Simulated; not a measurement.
# Ta2GeN4: from a guess to a relaxed structure

Where does this trial cell of Ta2GeN4 go when cell and atoms are let free?

Computed with an electronic-structure code (DFT PBE, scalar-relativistic, plane waves, PAW, unless a step's input says otherwise).

**1. Starting point**

It takes space group P2/m (No. 10, monoclinic). Conventional cell: a = 5.316 Å, b = 3.028 Å, c = 5.589 Å, α = 90.00°, β = 91.74°, γ = 90.00°. Ta (site symmetry 2/m) is surrounded by 4 N at 2.07 Å. Around Ta (site symmetry 2/m) lie 6 N at 2.10 to 2.40 Å. Around Ge (site symmetry 2/m) lie 6 N at 2.19 to 2.33 Å. N (site symmetry m) is surrounded by 2 Ta at 2.10 Å and 2 Ge at 2.33 Å. N (site symmetry m) has 3 Ta at 2.07 to 2.40 Å and 1 Ge at 2.19 Å in its first shell of neighbours.

As a file:

```
Ta Ge N
1.0
     5.31585    0.00000    0.00000
     0.00000    3.02820    0.00000
    -0.16934    0.00000    5.58613
Ta Ge N
2 1 4
Direct
  0.50000 0.50000 0.50000
  0.00000 0.00000 0.00000
  0.50000 0.00000 0.00000
  0.79092 0.50000 0.16280
  0.20908 0.50000 0.83720
  0.29501 0.00000 0.33478
  0.70499 0.00000 0.66522
```

A structure generator made this guess: species swapped into a database cell of MgMn2S4 (P2/m, No. 10), with Ge on the Mg sites, Ta on the Mn sites and N on the S sites. The dimensions are guesses.

**2. The guess as it stands, on a coarse mesh**

input.yaml

```yaml
crystal:
  lattice:
    - [5.31584568, 0.0, 0.0]
    - [0.0, 3.02819746, 0.0]
    - [-0.16934275, 0.0, 5.58612664]
  atoms:
    - { symbol: Ta, position: [0.5, 0.5, 0.5] }
    - { symbol: Ta, position: [0.0, 0.0, 0.0] }
    - { symbol: Ge, position: [0.5, 0.0, 0.0] }
    - { symbol: "N", position: [0.79092401, 0.5, 0.16280299] }
    - { symbol: "N", position: [0.20907599, 0.5, 0.83719701] }
    - { symbol: "N", position: [0.295008, 0.0, 0.334782] }
    - { symbol: "N", position: [0.704992, 0.0, 0.665218] }
basis:
  ecutwfc: 420
kpoints:
  mp_grid: { grid: [4, 6, 4] }
hamiltonian:
  xc: pbe
scf:
  occupations: { method: gaussian, width: 0.1 }
  lower_state_search: "off"
output:
  forces: true
  stress: true
  eigenvalues: true
```

On the command line:

```console
$ dft run input.yaml --threads 1 --pin off --max-ram 2560MiB --backend cpu --events-out ev --progress --plain --runs-dir out
```

The log of the run (excerpt; [...] marks lines left out):

```text
[...]
SCF converged after 6 iterations
Free energy (F): -25696.351941 eV
[...]
E sigma→0 (E₀):  -25696.346888 eV
Entropy (-TS):   -0.010107 eV (-1.444 meV/atom)
Fermi energy:    12.767664 eV
[...]
--- Forces (eV/Å), atoms counted from 1 ---
  atom   1  Ta     0.00000000     0.00000000     0.00000000
  atom   2  Ta     0.00000000     0.00000000    -0.00000000
  atom   3  Ge     0.00000000     0.00000000     0.00000000
  atom   4  N     -1.04517491     0.00000000     0.81324615
  atom   5  N      1.04517491    -0.00000000    -0.81324615
  atom   6  N      0.12581812    -0.00000000    -1.24128630
  atom   7  N     -0.12581812     0.00000000     1.24128630
[...]
--- Stress (GPa, compression-positive) ---
       -9.277769       0.000000       2.519572
        0.000000       7.089749      -0.000000
        2.519573      -0.000000     -10.600327
  P = ⅓ Tr σ = -4.2628 GPa (-42.628 kbar)
--- Band table (eV; the first three rows and the last of 40) ---
[...]
```

It took 4.7 s on 1 thread of Intel Xeon Platinum 8488C (Sapphire Rapids), shared host; peak memory 0.47 GiB.

Read-out: pressure -4.3 GPa, largest force 1.32 eV/Å, gap on this mesh none (metal). A guess like this is first relaxed loosely on the coarse mesh.

**3. Spin check on a coarse mesh**

Changes to input.yaml since step 2:

```diff
@@ -6,4 +6,4 @@
   atoms:
-    - { symbol: Ta, position: [0.5, 0.5, 0.5] }
-    - { symbol: Ta, position: [0.0, 0.0, 0.0] }
+    - { symbol: Ta, position: [0.5, 0.5, 0.5], spin: 1.0 }
+    - { symbol: Ta, position: [0.0, 0.0, 0.0], spin: 1.0 }
     - { symbol: Ge, position: [0.5, 0.0, 0.0] }
@@ -26 +26,4 @@
   eigenvalues: true
+  populations: true
+magnetization:
+  spin_polarized: true
```

On the command line:

```console
$ dft run input.yaml --threads 1 --pin off --max-ram 2560MiB --backend cpu --events-out ev --progress --plain --runs-dir out
```

The log of the run (excerpt; [...] marks lines left out):

```text
[...]
SCF converged after 17 iterations
Magnetization: -0.0000 μB (30.0000 up, 30.0000 down)
Absolute magnetization: 0.0000 μB (∫|ρ↑−ρ↓|, with the PAW one-centre terms)
Spin contamination: 0.0000 ħ² per cell (⟨S²⟩ above its minimum at these occupations)
[...]
Free energy (F): -25696.351941 eV
[...]
E sigma→0 (E₀):  -25696.346888 eV
Entropy (-TS):   -0.010107 eV (-1.444 meV/atom)
Fermi energy:    12.767653 eV
[...]
        2.519982      -0.000000     -10.600408
  P = ⅓ Tr σ = -4.2628 GPa (-42.628 kbar)
--- Band table (eV; the first three rows and the last of 80) ---
[...]
--- Löwdin populations: 7 sites ---
  site symbol       q [e]    m [muB]
     0     Ta     11.6731     0.0000
     1     Ta     11.8053    -0.0000
     2     Ge     13.3367    -0.0000
     3      N      5.7142     0.0000
     4      N      5.7142     0.0000
     5      N      5.7479    -0.0000
     6      N      5.7479    -0.0000
  spilling = 0.004347 (of n_electrons = 60.000000)
```

Wall time 19 s (1 thread of Intel Xeon Platinum 8488C (Sapphire Rapids), shared host); peak memory 0.55 GiB.

Per atom:

| atom | Löwdin electrons |
| --- | --- |
| Ta1 | 11.67 |
| Ta2 | 11.81 |
| Ge3 | 13.34 |
| N4 | 5.71 |
| N5 | 5.71 |
| N6 | 5.75 |
| N7 | 5.75 |

The Löwdin counts miss 0.26 of the 60 electrons, which the atomic orbitals do not span, so they are no charges.

The same cell is solved with trial moments on Ta. The largest site moment that stays is 0.00 μB and the cell's total 0.00 μB. The workflow keeps spin only above 0.25 μB on a site, so the next run goes without spin.

[end of part 1 of 4]
